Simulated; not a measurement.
# CH8AsBSi: single points with varied inputs

How do the results and run time of CH8AsBSi respond when the settings are drawn wide?

Program: an electronic-structure code, Gaussian basis. Level of theory: the settings change from run to run. These are calculated values, not measurements.

### Step 1. The molecule

An earlier PBE0-D4 in a triple-zeta def2 set relaxation fixed the geometry.

12 atoms, charge 0, spin multiplicity 1.

Atoms are counted from 1 here; the program's logs count them from 0.

Bond lengths: Si1–C2 1.894 Å, Si1–H5 1.486 Å, Si1–H6 1.487 Å, Si1–H7 1.486 Å, C2–B3 1.538 Å, C2–H8 1.094 Å, C2–H9 1.095 Å, B3–As4 2.012 Å, B3–H10 1.198 Å, As4–H11 1.517 Å, As4–H12 1.515 Å. Angles: C2–Si1–H5 110.1°, C2–Si1–H6 109.2°, C2–Si1–H7 110.8°, H5–Si1–H6 109.0°, H5–Si1–H7 108.9°, H6–Si1–H7 108.8°, Si1–C2–B3 107.6°, Si1–C2–H8 105.2°, Si1–C2–H9 104.8°, B3–C2–H8 115.3°, B3–C2–H9 113.2°, H8–C2–H9 109.8°, C2–B3–As4 123.2°, C2–B3–H10 120.1°, As4–B3–H10 115.8°, B3–As4–H11 98.8°, B3–As4–H12 97.0°, H11–As4–H12 95.9°.

### Step 2. revPBE/def2-TZVPD

Set apart from the defaults: atoms shaken by 0.03 Å, a point charge of 2.00 e beside it, D3(BJ) with three-body dispersion.

Input file in.yaml:

```yaml
crystal:
  periodic: [false, false, false]
  atoms:
    - {symbol: Si, position_ang: [-0.856930, 1.571251, -0.155171]}
    - {symbol: C, position_ang: [0.001536, 0.339496, 0.859278]}
    - {symbol: B, position_ang: [0.966951, -0.491329, 0.007036]}
    - {symbol: As, position_ang: [0.357425, -2.009698, -1.085350]}
    - {symbol: H, position_ang: [-1.728254, 0.943406, -1.116444]}
    - {symbol: H, position_ang: [-1.686673, 2.449288, 0.721073]}
    - {symbol: H, position_ang: [0.113657, 2.437127, -0.897832]}
    - {symbol: H, position_ang: [-0.831328, -0.269063, 1.416752]}
    - {symbol: H, position_ang: [0.524168, 0.918136, 1.716623]}
    - {symbol: H, position_ang: [2.087009, -0.035169, -0.239322]}
    - {symbol: H, position_ang: [-0.426240, -2.770402, -0.071307]}
    - {symbol: H, position_ang: [1.638959, -2.894272, -0.955702]}
basis:
  gaussian: {orbitals: def2-TZVPD, point_charges: [{charge: 2.00, position_ang: [6.762, 0.633, -0.530]}]}
hamiltonian: {xc: {name: revPBE}, dispersion: d3bjatm}
output: {forces: true}
```

Launch:

```console
$ dft run in.yaml --threads 4 --pin off --events-out ev --progress --plain --max-ram 10444MiB
```

The log of the run:

```text
Functional definition: revPBE
  name "revPBE"
  cite "Zhang & Yang, Phys. Rev. Lett. 80, 890 (1998) doi:10.1103/PhysRevLett.80.890"
  cite "Perdew, Burke & Ernzerhof, Phys. Rev. Lett. 77, 3865 (1996) doi:10.1103/PhysRevLett.77.3865"
  parameter kappa = 1.245
  parameter beta = 0.06672455060314922
  exchange = pbe_x(kappa = kappa, mu = beta*pi^2/3)
  correlation = pbe_c(beta = beta)
1429 factors; their error is unknown
mean field evaluation 1: about -70542.7667 eV, gradient 7.2e1 eV
mean field evaluation 2: about -70463.8307 eV, gradient 1.4e2 eV
mean field evaluation 4: about -70555.6432 eV, gradient 1.4e1 eV
mean field evaluation 8: about -70556.1911 eV, gradient 1.0e-1 eV
mean field evaluation 16: about -70556.1639 eV, gradient 4.3e-4 eV
mean field -70556.16385528 eV, -2592.8911969961 hartree, gradient 1.0e-5 eV, S^2 0.000000; 0 other end points of the search recorded, 0 dependent functions left out
the calculation of the forces begins
reference -70556.16393200 eV, -2592.8911998156 hartree; 33, 33 occupied and 210, 210 virtual orbitals, 1429 factors
Total energy: -70556.85099478 eV, -2592.9164489068 hartree
Atom 0 at    -0.856930     1.571251    -0.155171 Å, force    -0.622693     1.864769    -0.348886 eV/Å
Atom 1 at     0.001536     0.339496     0.859278 Å, force     0.275244    -1.274395     3.459333 eV/Å
Atom 2 at     0.966951    -0.491329     0.007036 Å, force     0.379417     0.436630     0.192931 eV/Å
Atom 3 at     0.357425    -2.009698    -1.085350 Å, force     0.676758    -0.651621    -0.846219 eV/Å
Atom 4 at    -1.728254     0.943406    -1.116444 Å, force    -0.512361    -0.528669    -0.691713 eV/Å
Atom 5 at    -1.686673     2.449288     0.721073 Å, force     0.030910     0.047244     0.054627 eV/Å
Atom 6 at     0.113657     2.437127    -0.897832 Å, force     0.126273    -0.024755    -0.006983 eV/Å
Atom 7 at    -0.831328    -0.269063     1.416752 Å, force     1.157335     0.777408    -1.051665 eV/Å
Atom 8 at     0.524168     0.918136     1.716623 Å, force    -0.534832    -0.552254    -1.182381 eV/Å
Atom 9 at     2.087009    -0.035169    -0.239322 Å, force    -0.045668    -0.088614     0.065808 eV/Å
Atom 10 at    -0.426240    -2.770402    -0.071307 Å, force    -0.400084    -0.268821     0.465643 eV/Å
Atom 11 at     1.638959    -2.894272    -0.955702 Å, force    -0.361464     0.288477    -0.105614 eV/Å
Dipole moment:    -0.582818    -0.112220     0.261315 e Å
```

Wall time 2.1 s (4 threads of Intel Xeon 6975P-C, shared host).

Largest force 3.697 eV/Å, dipole 3.11 D.

### Step 3. wB97M-V/aug-cc-pVTZ

Set apart from the defaults: charge -1, multiplicity 2.

Input file in.yaml:

```yaml
crystal:
  periodic: [false, false, false]
  atoms:
    - {symbol: Si, position_ang: [-0.870550, 1.586323, -0.170505]}
    - {symbol: C, position_ang: [0.020386, 0.303398, 0.901083]}
    - {symbol: B, position_ang: [0.959263, -0.498324, -0.015514]}
    - {symbol: As, position_ang: [0.350488, -2.073696, -1.108160]}
    - {symbol: H, position_ang: [-1.756550, 0.906415, -1.150277]}
    - {symbol: H, position_ang: [-1.696245, 2.462851, 0.701326]}
    - {symbol: H, position_ang: [0.105799, 2.427848, -0.909472]}
    - {symbol: H, position_ang: [-0.775721, -0.276860, 1.376935]}
    - {symbol: H, position_ang: [0.553469, 0.890677, 1.655704]}
    - {symbol: H, position_ang: [2.055254, -0.082621, -0.264153]}
    - {symbol: H, position_ang: [-0.467646, -2.787787, -0.048981]}
    - {symbol: H, position_ang: [1.598951, -2.913324, -0.933986]}
basis:
  gaussian: {orbitals: aug-cc-pVTZ}
total_charge: -1
magnetization: {spin_polarized: true, initial_magnetization: 1}
hamiltonian: {xc: {name: wB97M-V}}
```

Launched as before.

The log of the run:

```text
Functional definition: wB97M-V
  name "wB97M-V"
  cite "Mardirossian & Head-Gordon, J. Chem. Phys. 144, 214110 (2016) doi:10.1063/1.4952647"
  cite "Becke, J. Chem. Phys. 107, 8554 (1997) doi:10.1063/1.475007"
  cite "Vydrov & Van Voorhis, J. Chem. Phys. 133, 244103 (2010) doi:10.1063/1.3521275"
  # Of w^i u^j: cxij and so on, Table III.
  parameter omega = 0.3/bohr
  parameter cx = 0.15
  parameter cx01 = 1.007
  parameter cx10 = 0.259
  parameter css00 = 0.443
  parameter css04 = -1.437
  parameter css10 = -4.535
  parameter css20 = -3.390
  parameter css43 = 4.278
  parameter cos00 = 1.000
  parameter cos10 = 1.358
  parameter cos20 = 2.924
  parameter cos21 = -8.812
  parameter cos60 = -1.390
  parameter cos61 = 9.142
  parameter b = 6.0
  parameter c = 0.01
  gx(w, u) = 1 - cx + cx01*u + cx10*w
  gss(w, u) = css00 + css04*u^4 + css10*w + css20*w^2 + css43*w^4*u^3
  gos(w, u) = cos00 + cos10*w + (cos20 + cos21*u)*w^2 + (cos60 + cos61*u)*w^6
  exchange = spin_sum(e_x_unif_sr(omega)*gx(b97_w, b97_u_x)) + cx*exact_x_sr(omega) + exact_x_lr(omega)
  correlation = spin_sum(e_c_pw_mod_same_spin*gss(b97_w, b97_u_same))
      + integral(e_c_pw_mod_opposite_spin*gos(b97_w_opposite, b97_u_opposite)) + vv10(b, c)
1743 factors; their error is unknown
677 factors; integrals over basis functions are off by at most 2.0e-5 eV
mean field evaluation 1: about -70555.3199 eV, gradient 2.5e1 eV
mean field evaluation 2: about -70555.7967 eV, gradient 2.3e1 eV
mean field evaluation 4: about -70558.6519 eV, gradient 9.6e-1 eV
mean field evaluation 8: about -70558.6718 eV, gradient 6.2e-2 eV
mean field evaluation 16: about -70558.8554 eV, gradient 5.7e-3 eV
mean field evaluation 32: about -70558.8554 eV, gradient 5.0e-5 eV
mean field -70558.85540435 eV, -2592.9901096001 hartree, gradient 2.4e-5 eV, S^2 0.754255; 6 other end points of the search recorded, 0 dependent functions left out
reference -70558.85546315 eV, -2592.9901117609 hartree; 34, 33 occupied and 351, 352 virtual orbitals, 1743 factors
Total energy: -70558.85546315 eV, -2592.9901117609 hartree
```

It took 89 s on 4 threads of Intel Xeon 6975P-C, shared host; peak memory 3.8 GiB.

⟨S²⟩ 0.754.

### Step 4. wB97/aug-cc-pVDZ

Set apart from the defaults: atoms shaken by 0.03 Å, density fitting with def2-universal-jkfit, a point charge of -1.00 e beside it, the search for lower states set to off.

Input file in.yaml:

```yaml
crystal:
  periodic: [false, false, false]
  atoms:
    - {symbol: Si, position_ang: [-0.922677, 1.690980, -0.173897]}
    - {symbol: C, position_ang: [0.022413, 0.275775, 0.908056]}
    - {symbol: B, position_ang: [0.971476, -0.507842, -0.003665]}
    - {symbol: As, position_ang: [0.387317, -2.062492, -1.127754]}
    - {symbol: H, position_ang: [-1.718844, 0.890409, -1.099668]}
    - {symbol: H, position_ang: [-1.709762, 2.477794, 0.718919]}
    - {symbol: H, position_ang: [0.115609, 2.419294, -0.882041]}
    - {symbol: H, position_ang: [-0.741038, -0.261016, 1.342511]}
    - {symbol: H, position_ang: [0.535994, 0.873405, 1.640673]}
    - {symbol: H, position_ang: [2.046499, -0.032731, -0.312606]}
    - {symbol: H, position_ang: [-0.488258, -2.848337, -0.062148]}
    - {symbol: H, position_ang: [1.592713, -2.937048, -0.950377]}
basis:
  gaussian: {orbitals: aug-cc-pVDZ, fitting: {mean_field: def2-universal-jkfit}, point_charges: [{charge: -1.00, position_ang: [5.538, -0.030, -0.638]}]}
hamiltonian: {xc: {name: wB97}}
scf: {lower_state_search: off}
output: {forces: true}
```

The command is unchanged.

The log of the run:

```text
Functional definition: wB97
  name "wB97"
  cite "Chai & Head-Gordon, J. Chem. Phys. 128, 084106 (2008) doi:10.1063/1.2834918"
  cite "Becke, J. Chem. Phys. 107, 8554 (1997) doi:10.1063/1.475007"
  parameter omega = 0.4/bohr
  parameter cx1 = 1.13116
  parameter cx2 = -2.74915
  parameter cx3 = 12.0900
  parameter cx4 = -5.71642
  parameter css1 = -2.55352
  parameter css2 = 11.8926
  parameter css3 = -26.9452
  parameter css4 = 17.0927
  parameter cos1 = 3.99051
  parameter cos2 = -17.0066
  parameter cos3 = 1.07292
  parameter cos4 = 8.88211
  # The coefficients of nought are those of the uniform gas.
  exchange = spin_sum(e_x_unif_sr(omega)*poly(b97_u_x, 1, cx1, cx2, cx3, cx4)) + exact_x_lr(omega)
  correlation = spin_sum(e_c_pw_same_spin*poly(b97_u_same, 1, css1, css2, css3, css4))
      + integral(e_c_pw_opposite_spin*poly(b97_u_opposite, 1, cos1, cos2, cos3, cos4))
these checks for a lower state are left out or cut short: stability, starts, cluster_reference, orbital_swaps, neighbouring_geometries, increment
688 factors; integrals over basis functions are off by at most 3.8e-1 eV
688 factors; integrals over basis functions are off by at most 3.5e-3 eV
mean field evaluation 1: about -70560.5505 eV, gradient 3.9e1 eV
mean field evaluation 2: about -70562.4868 eV, gradient 2.9e1 eV
mean field evaluation 4: about -70564.6871 eV, gradient 5.2e-1 eV
mean field evaluation 8: about -70564.6964 eV, gradient 1.7e-2 eV
mean field evaluation 16: about -70564.6964 eV, gradient 1.3e-5 eV
mean field -70564.69638492 eV, -2593.2047616769 hartree, gradient 4.2e-6 eV, S^2 0.000000; 0 other end points of the search recorded, 0 dependent functions left out
the calculation of the forces begins
reference -70564.69635839 eV, -2593.2047607016 hartree; 33, 33 occupied and 148, 148 virtual orbitals, 688 factors
Total energy: -70564.69635839 eV, -2593.2047607016 hartree
Atom 0 at    -0.922677     1.690980    -0.173897 Å, force     1.848550    -2.694832     0.603929 eV/Å
Atom 1 at     0.022413     0.275775     0.908056 Å, force     0.587053     2.399308    -1.913550 eV/Å
Atom 2 at     0.971476    -0.507842    -0.003665 Å, force     0.586038     0.393809    -0.658139 eV/Å
Atom 3 at     0.387317    -2.062492    -1.127754 Å, force    -0.854221    -0.690632     0.699505 eV/Å
Atom 4 at    -1.718844     0.890409    -1.099668 Å, force    -0.660591    -0.046087    -0.567866 eV/Å
Atom 5 at    -1.709762     2.477794     0.718919 Å, force    -0.810930     0.880053     0.757720 eV/Å
Atom 6 at     0.115609     2.419294    -0.882041 Å, force     0.353115     0.681542    -0.413447 eV/Å
Atom 7 at    -0.741038    -0.261016     1.342511 Å, force    -2.177930    -1.590335     1.324650 eV/Å
Atom 8 at     0.535994     0.873405     1.640673 Å, force     0.541535     0.384366     0.722237 eV/Å
Atom 9 at     2.046499    -0.032731    -0.312606 Å, force    -0.105526    -0.199570     0.153677 eV/Å
Atom 10 at    -0.488258    -2.848337    -0.062148 Å, force     0.524978     0.554870    -0.709726 eV/Å
Atom 11 at     1.592713    -2.937048    -0.950377 Å, force     0.228511    -0.070122    -0.013916 eV/Å
Dipole moment:     0.280683     0.283097     0.234041 e Å
Checks for a lower state left out: stability, starts, cluster_reference, orbital_swaps, neighbouring_geometries, increment
```

Wall time 2.2 s (4 threads of Intel Xeon 6975P-C, shared host).

Largest force 3.323 eV/Å, dipole 2.22 D.

### Step 5. wB97M-V/def2-TZVP

This run has finite nuclei, the search for lower states set to off.

Input file in.yaml:

```yaml
crystal:
  periodic: [false, false, false]
  atoms:
    - {symbol: Si, position_ang: [-0.870550, 1.586323, -0.170505]}
    - {symbol: C, position_ang: [0.020386, 0.303398, 0.901083]}
    - {symbol: B, position_ang: [0.959263, -0.498324, -0.015514]}
    - {symbol: As, position_ang: [0.350488, -2.073696, -1.108160]}
    - {symbol: H, position_ang: [-1.756550, 0.906415, -1.150277]}
    - {symbol: H, position_ang: [-1.696245, 2.462851, 0.701326]}
    - {symbol: H, position_ang: [0.105799, 2.427848, -0.909472]}
    - {symbol: H, position_ang: [-0.775721, -0.276860, 1.376935]}
    - {symbol: H, position_ang: [0.553469, 0.890677, 1.655704]}
    - {symbol: H, position_ang: [2.055254, -0.082621, -0.264153]}
    - {symbol: H, position_ang: [-0.467646, -2.787787, -0.048981]}
    - {symbol: H, position_ang: [1.598951, -2.913324, -0.933986]}
basis:
  gaussian: {orbitals: def2-TZVP, nuclear_model: gaussian}
hamiltonian: {xc: {name: wB97M-V}}
scf: {lower_state_search: off}
```

Launched as before.

The log of the run:

```text
Functional definition: wB97M-V
  name "wB97M-V"
  cite "Mardirossian & Head-Gordon, J. Chem. Phys. 144, 214110 (2016) doi:10.1063/1.4952647"
  cite "Becke, J. Chem. Phys. 107, 8554 (1997) doi:10.1063/1.475007"
  cite "Vydrov & Van Voorhis, J. Chem. Phys. 133, 244103 (2010) doi:10.1063/1.3521275"
  # Of w^i u^j: cxij and so on, Table III.
  parameter omega = 0.3/bohr
  parameter cx = 0.15
  parameter cx01 = 1.007
  parameter cx10 = 0.259
  parameter css00 = 0.443
  parameter css04 = -1.437
  parameter css10 = -4.535
  parameter css20 = -3.390
  parameter css43 = 4.278
  parameter cos00 = 1.000
  parameter cos10 = 1.358
  parameter cos20 = 2.924
  parameter cos21 = -8.812
  parameter cos60 = -1.390
  parameter cos61 = 9.142
  parameter b = 6.0
  parameter c = 0.01
  gx(w, u) = 1 - cx + cx01*u + cx10*w
  gss(w, u) = css00 + css04*u^4 + css10*w + css20*w^2 + css43*w^4*u^3
  gos(w, u) = cos00 + cos10*w + (cos20 + cos21*u)*w^2 + (cos60 + cos61*u)*w^6
  exchange = spin_sum(e_x_unif_sr(omega)*gx(b97_w, b97_u_x)) + cx*exact_x_sr(omega) + exact_x_lr(omega)
  correlation = spin_sum(e_c_pw_mod_same_spin*gss(b97_w, b97_u_same))
      + integral(e_c_pw_mod_opposite_spin*gos(b97_w_opposite, b97_u_opposite)) + vv10(b, c)
these checks for a lower state are left out or cut short: stability, starts, cluster_reference, orbital_swaps, neighbouring_geometries, increment
1357 factors; their error is unknown
366 factors; integrals over basis functions are off by at most 1.1e-5 eV
mean field evaluation 1: about -70553.5821 eV, gradient 4.0e1 eV
mean field evaluation 2: about -70554.7798 eV, gradient 3.2e1 eV
mean field evaluation 4: about -70557.3034 eV, gradient 1.1e0 eV
mean field evaluation 8: about -70557.4714 eV, gradient 3.4e-1 eV
mean field evaluation 16: about -70557.4716 eV, gradient 4.7e-5 eV
mean field -70557.47160674 eV, -2592.9392559758 hartree, gradient 3.4e-6 eV, S^2 0.000000; 0 other end points of the search recorded, 0 dependent functions left out
reference -70557.47166431 eV, -2592.9392580913 hartree; 33, 33 occupied and 162, 162 virtual orbitals, 1357 factors
Total energy: -70557.47166431 eV, -2592.9392580913 hartree
Checks for a lower state left out: stability, starts, cluster_reference, orbital_swaps, neighbouring_geometries, increment
```

Run time: 2.8 s. Hardware: 4 threads of Intel Xeon 6975P-C, shared host; peak memory 0.55 GiB.

### Step 6. r2SCAN/cc-pVTZ

This run has charge -1, multiplicity 2, a point charge of -1.00 e beside it, D3(BJ) with three-body dispersion.

in.yaml, as its differences from that of step 5:

```diff
@@ -16,4 +16,5 @@
 basis:
-  gaussian: {orbitals: def2-TZVP, nuclear_model: gaussian}
-hamiltonian: {xc: {name: wB97M-V}}
-scf: {lower_state_search: off}
+  gaussian: {orbitals: cc-pVTZ, point_charges: [{charge: -1.00, position_ang: [6.219, -0.450, 0.675]}]}
+total_charge: -1
+magnetization: {spin_polarized: true, initial_magnetization: 1}
+hamiltonian: {xc: {name: r2SCAN}, dispersion: d3bjatm}
```

The command is unchanged.

The log of the run:

```text
Functional definition: r2SCAN
  name "r2SCAN"
  cite "Furness, Kaplan, Ning, Perdew & Sun, J. Phys. Chem. Lett. 11, 8208 (2020) doi:10.1021/acs.jpclett.0c02405"
  cite "Furness, Kaplan, Ning, Perdew & Sun, J. Phys. Chem. Lett. 11, 9248 (2020) doi:10.1021/acs.jpclett.0c03077"
  parent r2scan
  parameter k0 = 0.174
  parameter k1 = 0.065
  parameter a1 = 4.9479
  exchange = r2scan_x(k0 = k0, k1 = k1, a1 = a1)
  correlation = r2scan_c
1502 factors; their error is unknown
mean field evaluation 1: about -70554.7288 eV, gradient 3.2e1 eV
mean field evaluation 2: about -70540.1076 eV, gradient 5.5e1 eV
mean field evaluation 4: about -70559.9013 eV, gradient 3.5e0 eV
mean field evaluation 8: about -70559.9790 eV, gradient 2.4e-1 eV
mean field evaluation 16: about -70559.9371 eV, gradient 3.7e-3 eV
mean field -70559.93714615 eV, -2593.0298628778 hartree, gradient 6.8e-5 eV, S^2 0.759133; 1 other end points of the search recorded, 0 dependent functions left out
reference -70559.93716284 eV, -2593.0298634910 hartree; 34, 33 occupied and 215, 216 virtual orbitals, 1502 factors
Total energy: -70560.01857869 eV, -2593.0328554685 hartree
```

Run time: 5.5 s. Hardware: 4 threads of Intel Xeon 6975P-C, shared host.

⟨S²⟩ 0.759.

### Step 7. r2SCANh/aug-cc-pVDZ

in.yaml, as its differences from that of step 6:

```diff
@@ -16,5 +16,3 @@
 basis:
-  gaussian: {orbitals: cc-pVTZ, point_charges: [{charge: -1.00, position_ang: [6.219, -0.450, 0.675]}]}
-total_charge: -1
-magnetization: {spin_polarized: true, initial_magnetization: 1}
-hamiltonian: {xc: {name: r2SCAN}, dispersion: d3bjatm}
+  gaussian: {orbitals: aug-cc-pVDZ}
+hamiltonian: {xc: {name: r2SCANh}}
```

Launched as before.

The log of the run:

```text
Functional definition: r2SCANh
  name "r2SCANh"
  cite "Bursch, Neugebauer, Ehlert & Grimme, J. Chem. Phys. 156, 134105 (2022) doi:10.1063/5.0086040"
  cite "Furness, Kaplan, Ning, Perdew & Sun, J. Phys. Chem. Lett. 11, 8208 (2020) doi:10.1021/acs.jpclett.0c02405"
  cite "Furness, Kaplan, Ning, Perdew & Sun, J. Phys. Chem. Lett. 11, 9248 (2020) doi:10.1021/acs.jpclett.0c03077"
  parent r2scan
  parameter a = 0.1
  parameter k0 = 0.174
  parameter k1 = 0.065
  parameter a1 = 4.9479
  exchange = (1 - a)*r2scan_x(k0 = k0, k1 = k1, a1 = a1) + a*exact_x
  correlation = r2scan_c
1735 factors; their error is unknown
mean field evaluation 1: about -70549.9679 eV, gradient 5.8e1 eV
mean field evaluation 2: about -70537.7829 eV, gradient 8.2e1 eV
mean field evaluation 4: about -70559.0571 eV, gradient 3.7e0 eV
mean field evaluation 8: about -70559.1013 eV, gradient 4.8e-2 eV
mean field evaluation 16: about -70559.1855 eV, gradient 3.5e-5 eV
mean field -70559.18554571 eV, -2593.0022420713 hartree, gradient 3.5e-5 eV, S^2 0.000000; 0 other end points of the search recorded, 0 dependent functions left out
reference -70559.18557942 eV, -2593.0022433101 hartree; 33, 33 occupied and 148, 148 virtual orbitals, 1735 factors
Total energy: -70559.18557942 eV, -2593.0022433101 hartree
```

It took 2.9 s on 4 threads of Intel Xeon 6975P-C, shared host; peak memory 0.52 GiB.

### Step 8. PBE/def2-SVP

Options: D3(BJ) dispersion.

in.yaml, as its differences from that of step 7:

```diff
@@ -16,3 +16,3 @@
 basis:
-  gaussian: {orbitals: aug-cc-pVDZ}
-hamiltonian: {xc: {name: r2SCANh}}
+  gaussian: {orbitals: def2-SVP}
+hamiltonian: {xc: {name: PBE}, dispersion: d3bj}
```

The command is unchanged.

The log of the run:

```text
Functional definition: PBE
  name "PBE"
  cite "Perdew, Burke & Ernzerhof, Phys. Rev. Lett. 77, 3865 (1996) doi:10.1103/PhysRevLett.77.3865"
  parent pbe
  parameter kappa = 0.804
  parameter beta = 0.06672455060314922
  exchange = pbe_x(kappa = kappa, mu = beta*pi^2/3)
  correlation = pbe_c(beta = beta)
1335 factors; their error is unknown
mean field evaluation 1: about -70526.3009 eV, gradient 5.6e1 eV
mean field evaluation 2: about -70508.2082 eV, gradient 9.2e1 eV
mean field evaluation 4: about -70534.5627 eV, gradient 6.0e0 eV
mean field evaluation 8: about -70534.6950 eV, gradient 2.7e-1 eV
mean field evaluation 16: about -70534.6132 eV, gradient 3.1e-4 eV
mean field -70534.61324257 eV, -2592.0992265863 hartree, gradient 2.1e-5 eV, S^2 0.000000; 0 other end points of the search recorded, 0 dependent functions left out
reference -70534.61328026 eV, -2592.0992279716 hartree; 33, 33 occupied and 85, 85 virtual orbitals, 1335 factors
Total energy: -70534.89486235 eV, -2592.1095759225 hartree
```

Run time: 0.6 s. Hardware: 4 threads of Intel Xeon 6975P-C, shared host.

(Part 1 of 2 ends here.)
